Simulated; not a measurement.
# Ga2Cu: energies, forces and stress near the listed structure

Aim: see how energy, forces, stress and gap of Ga2Cu answer to moves of single atoms, further strains and shifts, swapped elements. Nothing is relaxed unless a step says so.

Method: DFT PBEsol, scalar-relativistic, plane waves, PAW.

1 further run of the same task is left out (set aside as unsound or not needed).

## Step 1: The structure to begin with

The structure is tetragonal, space group P4/mmm (No. 123). Conventional cell: a = 2.830 Å, b = 2.830 Å, c = 5.839 Å, α = 90.00°, β = 90.00°, γ = 90.00°. Around Ga (site symmetry 4mm) lie 1 Ga at 2.39 Å and 4 Cu at 2.64 Å. Cu (site symmetry 4/mmm) is surrounded by 8 Ga at 2.64 Å and 4 Cu at 2.83 Å.

As a file:

```
Ga Cu
1.0
     2.83000    0.00000    0.00000
     0.00000    2.83000    0.00000
     0.00000    0.00000    5.83900
Ga Cu
2 1
Direct
  0.50000 0.50000 0.29500
  0.50000 0.50000 0.70500
  0.00000 0.00000 0.00000
```

The structure comes from the Crystallography Open Database.

## Step 2: A distortion of lower symmetry

What differs from the listed cell: strain xx, yy, zz, yz, xz, xy = +2.2, +2.2, +0.7, -0.3, +0.3, +0.1 %; atoms moved by 0.03 Å root mean square, at most 0.04 Å.

File input.yaml:

```yaml
crystal:
  lattice:
    - [2.8935335, 0.0023489, 0.0074146]
    - [0.0023489, 2.8935335, -0.0074146]
    - [0.01529818, -0.01529818, 5.88250055]
  atoms:
    - { symbol: Ga, position: [0.4944055956, 0.5055944044, 0.289918487] }
    - { symbol: Ga, position: [0.4983721158, 0.5016278842, 0.7075918225] }
    - { symbol: Cu, position: [0.0072222886, -0.0072222886, 0.0024896905] }
basis:
  ecutwfc: 420
kpoints:
  mp_grid: { grid: [12, 12, 6] }
hamiltonian:
  xc: pbesol
scf:
  occupations: { method: gaussian, width: 0.1 }
output:
  forces: true
  stress: true
  eigenvalues: true
  populations: true
```

The run is started by

```
dft run input.yaml --threads 1 --pin off --max-ram 1331MiB --backend cpu --events-out ev --progress --plain --runs-dir out
```

The program printed, cut to the lines that bear on the results:

```text
Warning: RAYON_NUM_THREADS=1 ignored (pool sized by the plan → 1); use --threads N
[...]
Pseudopotentials: kind: paw
Pseudopotential: Ga, paw, valence charge 13, recommended cutoff 420 eV (normal), Ga.paw
Pseudopotential: Cu, paw, valence charge 19, recommended cutoff 420 eV (normal), Cu.paw
Functional definition: PBEsol
[...]
Crystal: 3 atoms, lattice volume = 49.251 Å³
Basis set: ecut = 420 eV, 945 PW (Γ), exchange–correlation on 40×40×80 points (8 copies of the dense FFT grid, shifted against one another)
Bands: 27, of which v1, the nominal top of the filled ones, is band 23 counted from 1 (22 counted from 0)
Symmetry: 2 space group operations
Space group: Cm (ITA 8), of the structure as read, at distance tolerance 3.7e-5 Å
k-points: 242 of 864 (time reversal used)
[...]
SCF iter   1: F=—  HF=-14075.354158 eV  |F-HF|=—  |Δ(HF+E_count)|=         —  Δρ=1.15e-2  dr2=4.00e-2  ethr=1.77e-3  ⟨swp⟩=5.2  Hψ=23512  notcnv=0
[...]
SCF iter   8: F=-14075.346579 eV  HF=-14075.346579 eV  |F-HF|=4.67e-8  |Δ(HF+E_count)|=   1.60e-7  Δρ=6.77e-6  dr2=5.23e-8  ethr=2.22e-10  ⟨swp⟩=4.3  Hψ=26759  notcnv=0
[...]
SCF converged after 8 iterations
Free energy (F): -14075.346579 eV
[...]
E sigma→0 (E₀):  -14075.344209 eV
Entropy (-TS):   -0.004740 eV (-1.580 meV/atom)
Fermi energy:    11.354944 eV
[...]
--- Forces (eV/Å), atoms counted from 1 ---
  atom   1  Ga     0.02988604    -0.02988604    -0.75194627
  atom   2  Ga     0.02778328    -0.02778328     0.82938717
  atom   3  Cu    -0.05766936     0.05766936    -0.07743360
[...]
--- Stress (GPa, compression-positive) ---
       -8.025610      -0.091139      -0.158143
       -0.091139      -8.025610       0.158143
       -0.158143       0.158143      -5.366681
  P = ⅓ Tr σ = -7.1393 GPa (-71.393 kbar)
--- Band table (eV; the first three rows and the last of 242) ---
  k-point 0: bands = ["-101.4816", "-59.0421", "-58.9798", "-58.9787", "-3.8195", "-3.7532", "-3.7056", "-3.5358", "-3.5351", "-3.4250", "-3.4206", "-3.3999", "-3.3604", "-3.3598", "0.4087", "4.1914", "5.4899", "7.4896", "8.2072", "8.2107", "8.2437", "8.5267", "17.4985", "17.5127", [...]
--- Löwdin populations: 3 sites ---
  site symbol       q [e]
     0     Ga     13.3168
     1     Ga     13.3091
     2     Cu     18.2491
  spilling = 0.002779 (of n_electrons = 45.000000)
```

Run time: 67 s. Hardware: 1 thread of an x86-64 CPU, shared host; peak memory 0.52 GiB.

Per atom:

```tsv
atom	Löwdin electrons
Ga1	13.32
Ga2	13.31
Cu3	18.25
```

Sizes of the forces (eV/Å): Ga1 0.75, Ga2 0.83, Cu3 0.11.

## Step 3: One element swapped, cell strained: Ga → Al, first probe

What differs from the listed cell: Al takes all sites of Ga, and lengths are scaled by 0.997 as a first guess of the size; strain xx, yy, zz, yz, xz, xy = +3.9, +3.9, +3.9, +0.0, +0.0, +0.0 %.

File input.yaml:

```yaml
crystal:
  lattice:
    - [2.9305626952, 0.0, 0.0]
    - [0.0, 2.9305626952, 0.0]
    - [0.0, 0.0, 6.0464860697]
  atoms:
    - { symbol: Al, position: [0.5, 0.5, 0.295] }
    - { symbol: Al, position: [0.5, 0.5, 0.705] }
    - { symbol: Cu, position: [0.0, 0.0, 0.0] }
basis:
  ecutwfc: 420
kpoints:
  mp_grid: { grid: [6, 6, 4] }
hamiltonian:
  xc: pbesol
scf:
  occupations: { method: gaussian, width: 0.1 }
output:
  forces: true
  stress: true
  eigenvalues: true
```

The run is started by

```
dft run input.yaml --threads 1 --pin off --max-ram 1331MiB --backend cpu --events-out ev --progress --plain --runs-dir out
```

The program printed, cut to the lines that bear on the results:

```text
Warning: RAYON_NUM_THREADS=1 ignored (pool sized by the plan → 1); use --threads N
[...]
[... 1 set-up line as earlier in the session ...]
Pseudopotential: Al, paw, valence charge 3, recommended cutoff 420 eV (normal), Al.paw
[... 2 set-up lines as earlier in the session ...]
[...]
Crystal: 3 atoms, lattice volume = 51.928 Å³
Basis set: ecut = 420 eV, 985 PW (Γ), exchange–correlation on 40×40×90 points (8 copies of the dense FFT grid, shifted against one another)
Bands: 17, of which v1, the nominal top of the filled ones, is band 13 counted from 1 (12 counted from 0)
Symmetry: 16 space group operations
Space group: P4/mmm (ITA 123), of the structure as read, at distance tolerance 3.7e-5 Å
k-points: 30 of 144
[...]
SCF iter   1: F=—  HF=-7637.746832 eV  |F-HF|=—  |Δ(HF+E_count)|=         —  Δρ=8.80e-3  dr2=2.52e-2  ethr=1.77e-3  ⟨swp⟩=5.2  Hψ=2516  notcnv=0
[...]
SCF iter   7: F=-7637.741546 eV  HF=-7637.741546 eV  |F-HF|=4.94e-10  |Δ(HF+E_count)|=   4.12e-8  Δρ=2.15e-6  dr2=1.53e-9  ethr=4.00e-10  ⟨swp⟩=5.5  Hψ=1842  notcnv=0
[...]
SCF converged after 7 iterations
Free energy (F): -7637.741546 eV
[...]
E sigma→0 (E₀):  -7637.739300 eV
Entropy (-TS):   -0.004492 eV (-1.497 meV/atom)
Fermi energy:    8.147799 eV
[...]
--- Forces (eV/Å), atoms counted from 1 ---
  atom   1  Al     0.00000000     0.00000000    -1.51945192
  atom   2  Al     0.00000000     0.00000000     1.51945192
  atom   3  Cu     0.00000000    -0.00000000     0.00000000
[...]
--- Stress (GPa, compression-positive) ---
      -11.101548       0.000000       0.000000
        0.000000     -11.101548       0.000000
        0.000000       0.000000      -7.656792
  P = ⅓ Tr σ = -9.9533 GPa (-99.533 kbar)
--- Band table (eV; the first three rows and the last of 30) ---
  k-point 0: bands = ["-104.5534", "-62.1190", "-62.0393", "-62.0393", "-1.4514", "2.1780", "2.7441", "4.4859", "5.1232", "5.1506", "5.1506", "5.4726", "13.9639", "14.6084", "14.6084", "14.7377", "15.3467"]
[...]
```

Run time: 4 s. Hardware: 1 thread of an x86-64 CPU, shared host; peak memory 0.33 GiB.

## Step 4: One element swapped, cell strained: Ga → Al

input.yaml: that of step 3 with these lines changed.

```diff
@@ -12,3 +12,3 @@
 kpoints:
-  mp_grid: { grid: [6, 6, 4] }
+  mp_grid: { grid: [14, 14, 8] }
 hamiltonian:
```

The run is started by

```
dft run input.yaml --threads 1 --pin off --max-ram 1331MiB --backend cpu --events-out ev --progress --plain --runs-dir out
```

The program printed, cut to the lines that bear on the results:

```text
Warning: RAYON_NUM_THREADS=1 ignored (pool sized by the plan → 1); use --threads N
[...]
[... 4 set-up lines as earlier in the session ...]
[...]
Crystal: 3 atoms, lattice volume = 51.928 Å³
Basis set: ecut = 420 eV, 985 PW (Γ), exchange–correlation on 40×40×90 points (8 copies of the dense FFT grid, shifted against one another)
Bands: 17, of which v1, the nominal top of the filled ones, is band 13 counted from 1 (12 counted from 0)
[... 2 set-up lines as earlier in the session ...]
k-points: 180 of 1568
[...]
SCF iter   1: F=—  HF=-7637.777064 eV  |F-HF|=—  |Δ(HF+E_count)|=         —  Δρ=8.87e-3  dr2=2.24e-2  ethr=1.77e-3  ⟨swp⟩=5.3  Hψ=15468  notcnv=0
[...]
SCF iter   7: F=-7637.772315 eV  HF=-7637.772315 eV  |F-HF|=2.96e-8  |Δ(HF+E_count)|=   5.16e-8  Δρ=4.39e-6  dr2=3.28e-8  ethr=4.00e-10  ⟨swp⟩=4.1  Hψ=11421  notcnv=0
[...]
SCF converged after 7 iterations
Free energy (F): -7637.772315 eV
[...]
E sigma→0 (E₀):  -7637.770580 eV
Entropy (-TS):   -0.003470 eV (-1.157 meV/atom)
Fermi energy:    8.278301 eV
[...]
--- Forces (eV/Å), atoms counted from 1 ---
  atom   1  Al     0.00000000     0.00000000    -1.57785812
  atom   2  Al     0.00000000     0.00000000     1.57785812
  atom   3  Cu     0.00000000     0.00000000     0.00000000
[...]
--- Stress (GPa, compression-positive) ---
      -10.948491       0.000000       0.000000
        0.000000     -10.948491       0.000000
        0.000000       0.000000      -7.387389
  P = ⅓ Tr σ = -9.7615 GPa (-97.615 kbar)
--- Band table (eV; the first three rows and the last of 180) ---
  k-point 0: bands = ["-104.5396", "-62.1070", "-62.0233", "-62.0233", "-1.4474", "2.1771", "2.7543", "4.5047", "5.1365", "5.1667", "5.1667", "5.4914", "13.9656", "14.6107", "14.6107", "14.7471", "15.3415"]
[...]
```

It took 16 s on 1 thread of an x86-64 CPU, shared host; peak memory 0.43 GiB.

## Step 5: Changing settings: dispersion d4

input.yaml: that of step 4 with these lines changed.

```diff
@@ -15,2 +15,3 @@
   xc: pbesol
+  dispersion: d4
 scf:
@@ -19,3 +20,3 @@
   forces: true
+  eigenvalues: true
   stress: true
-  eigenvalues: true
```

The run is started by

```
dft run input.yaml --threads 1 --pin off --max-ram 1331MiB --backend cpu --events-out ev --progress --plain --runs-dir out
```

The program printed:

```text
Warning: RAYON_NUM_THREADS=1 ignored (pool sized by the plan → 1); use --threads N
Engine: dft, x86_64-unknown-linux-gnu
[... 4 set-up lines as earlier in the session ...]
  exchange = pbesol_x
  correlation = pbesol_c
Crystal: 3 atoms, lattice volume = 51.928 Å³
Basis set: ecut = 420 eV, 985 PW (Γ), exchange–correlation on 40×40×90 points (8 copies of the dense FFT grid, shifted against one another)
Bands: 17, of which v1, the nominal top of the filled ones, is band 13 counted from 1 (12 counted from 0)
[... 2 set-up lines as earlier in the session ...]
k-points: 180 of 1568
Non-local potential: Al, projectors of the file, l = 0: 2, l = 1: 2, l = 2: 1
Non-local potential: Cu, projectors of the file, l = 0: 3, l = 1: 2, l = 2: 3, l = 3: 1
PAW form: soft (Blöchl's): semilocal exchange-correlation on the pseudo side does not see the compensation charge
PAW frozen core: Al, regenerated for the run's functional, and the local potential with it (the file was generated under x = pbe(κ = 0.804, μ = 0.2195149727645171), c = pbe(β = 0.06672455060314922))
PAW frozen core: Cu, regenerated for the run's functional, and the local potential with it (the file was generated under x = pbe(κ = 0.804, μ = 0.2195149727645171), c = pbe(β = 0.06672455060314922))
PAW one-centre angular grid: Al, 110 points (default); XC on 64 Gauss nodes
PAW one-centre angular grid: Cu, 590 points (default); XC on 64 Gauss nodes
Initial density: superposition of atomic densities (neutral atoms: chi_scale 0, normalization atom), corrected by the library's trained network
Initial wavefunctions: pseudopotential atomic-orbital guess
Functional: x = pbesol(κ = 0.804, μ = 0.12345679012345678), c = pbesol(β = 0.046)
SCF iter   1: F=—  HF=-7638.380232 eV  |F-HF|=—  |Δ(HF+E_count)|=         —  Δρ=8.87e-3  dr2=2.24e-2  ethr=1.77e-3  ⟨swp⟩=5.3  Hψ=15468  notcnv=0
preconditioner: auto → Kerker (q_TF=auto, 2.415 Å⁻¹)  [metal: Δε(μ)=0.034 eV  Ē_g=7.414 eV  σ=0.100 eV  W_gap=0.19  n_scr=16 (ndim 8)  ℏωp=21.2 eV  f_vac=0.000  D(μ)=0.69/eV (n_scr^D=2)]
SCF iter   2: F=—  HF=-7638.375991 eV  |F-HF|=—  |Δ(HF+E_count)|=   4.24e-3  Δρ=1.23e-3  dr2=1.58e-3  ethr=8.96e-5  ⟨swp⟩=2.0  Hψ=5966  notcnv=0
SCF iter   3: F=—  HF=-7638.375694 eV  |F-HF|=—  |Δ(HF+E_count)|=   2.98e-4  Δρ=1.05e-3  dr2=7.46e-4  ethr=6.33e-6  ⟨swp⟩=2.0  Hψ=4172  notcnv=0
SCF iter   4: F=—  HF=-7638.375517 eV  |F-HF|=—  |Δ(HF+E_count)|=   1.77e-4  Δρ=3.02e-4  dr2=9.32e-5  ethr=2.99e-6  ⟨swp⟩=1.4  Hψ=3076  notcnv=0
SCF iter   5: F=—  HF=-7638.375484 eV  |F-HF|=—  |Δ(HF+E_count)|=   3.32e-5  Δρ=4.99e-5  dr2=2.15e-6  ethr=3.73e-7  ⟨swp⟩=2.1  Hψ=3756  notcnv=0
SCF iter   6: F=—  HF=-7638.375483 eV  |F-HF|=—  |Δ(HF+E_count)|=   3.99e-7  Δρ=2.25e-5  dr2=4.81e-7  ethr=8.61e-9  ⟨swp⟩=2.2  Hψ=4613  notcnv=0
SCF iter   7: F=-7638.375483 eV  HF=-7638.375483 eV  |F-HF|=2.96e-8  |Δ(HF+E_count)|=   5.16e-8  Δρ=4.39e-6  dr2=3.28e-8  ethr=4.00e-10  ⟨swp⟩=4.1  Hψ=11421  notcnv=0
SCF 1 converged in 7 iterations: F = -7638.375483 eV  dr2 = 3.28e-8
SCF converged after 7 iterations
Free energy (F): -7638.375483 eV
Harris-Foulkes:  -7638.375483 eV  (|F-HF|=2.96e-8)
Internal energy: -7638.372013 eV  (E = F + TS)
E sigma→0 (E₀):  -7638.373748 eV
Entropy (-TS):   -0.003470 eV (-1.157 meV/atom)
Fermi energy:    8.278301 eV
--- Per-component energies (eV) ---
  E_band       = -502.596029
  E_kinetic    = 340.909064
  E_local      = -6743.181845  (includes V_loc(G=0)·N_el)
  E_nonlocal   = 411.192722
  E_hartree    = 3057.467201
  E_xc         = -165.404984
  E_vxc        = -170.555637  (∫ρ·V_xc dr)
  E_paw        = -2535.219252  (= ΣΔE_a)
  E_vpaw       = -455.907983  (= ΣTr[D̂ρ^β])
  E_aug_tail   = 0.000256  (compensation charges beyond the density's cutoff)
  E_ewald      = -2003.776488
  E_disp       = -0.603168  (pairwise vdW)
  E_core_change = 0.244480  (= ΣΔE_core)
  E_smearing   = -0.003470  (= −TS)
  E_closure    = 0.000000  (closes the sum)
  Σ components = -7638.375483   (vs F -7638.375483, Δ=0.00e0)
--- Forces (eV/Å), atoms counted from 1 ---
  atom   1  Al     0.00000000     0.00000000    -1.57268920
  atom   2  Al     0.00000000     0.00000000     1.57268920
  atom   3  Cu    -0.00000000     0.00000000     0.00000000
  max |Σ_I F_I| component: 2.47e-32 eV/Å
--- Stress (GPa, compression-positive) ---
      -12.704099       0.000000       0.000000
        0.000000     -12.704099       0.000000
        0.000000       0.000000      -9.130541
  P = ⅓ Tr σ = -11.5129 GPa (-115.129 kbar)
--- Band table (eV; the first three rows and the last of 180) ---
  k-point 0: bands = ["-104.5396", "-62.1070", "-62.0233", "-62.0233", "-1.4474", "2.1771", "2.7543", "4.5047", "5.1365", "5.1667", "5.1667", "5.4914", "13.9656", "14.6107", "14.6107", "14.7471", "15.3415"]
  k-point 1: bands = ["-104.5396", "-62.1070", "-62.0233", "-62.0233", "-1.3840", "1.5588", "3.3862", "4.5050", "5.1664", "5.1664", "5.2236", "5.4914", "12.7089", "14.6741", "14.6741", "15.3536", "15.9150"]
  k-point 2: bands = ["-104.5396", "-62.1070", "-62.0233", "-62.0233", "-1.1947", "0.8012", "4.0574", "4.5055", "5.1658", "5.1658", "5.4914", "5.5983", "11.1830", "14.8627", "14.8627", "15.3848", "16.8433"]
  k-point 179: bands = ["-104.5386", "-62.1054", "-62.0328", "-62.0328", "3.7796", "4.3319", "4.3319", "5.0716", "5.7909", "7.0693", "7.4630", "7.4630", "8.2886", "8.2886", "9.9971", "10.0568", "10.1441"]
```

It took 16 s on 1 thread of an x86-64 CPU, shared host; peak memory 0.44 GiB.

```tsv
run	ending	energy change	pressure (GPa)	gap (eV)	force (eV/Å)	cycles	time
step 4	converged	0	-9.8	0.00	1.58	7	16 s
variant	converged	-201.1 meV/atom (offset of the dispersion model)	-11.5	0.00	1.57	7	16 s
```

Changing the dispersion term moves the energy by -201.1 meV/atom, and the pressure goes from -9.8 to -11.5 GPa. The dispersion term adds attraction between atoms and pulls the pressure down.

(Part 1 of 2 ends here.)
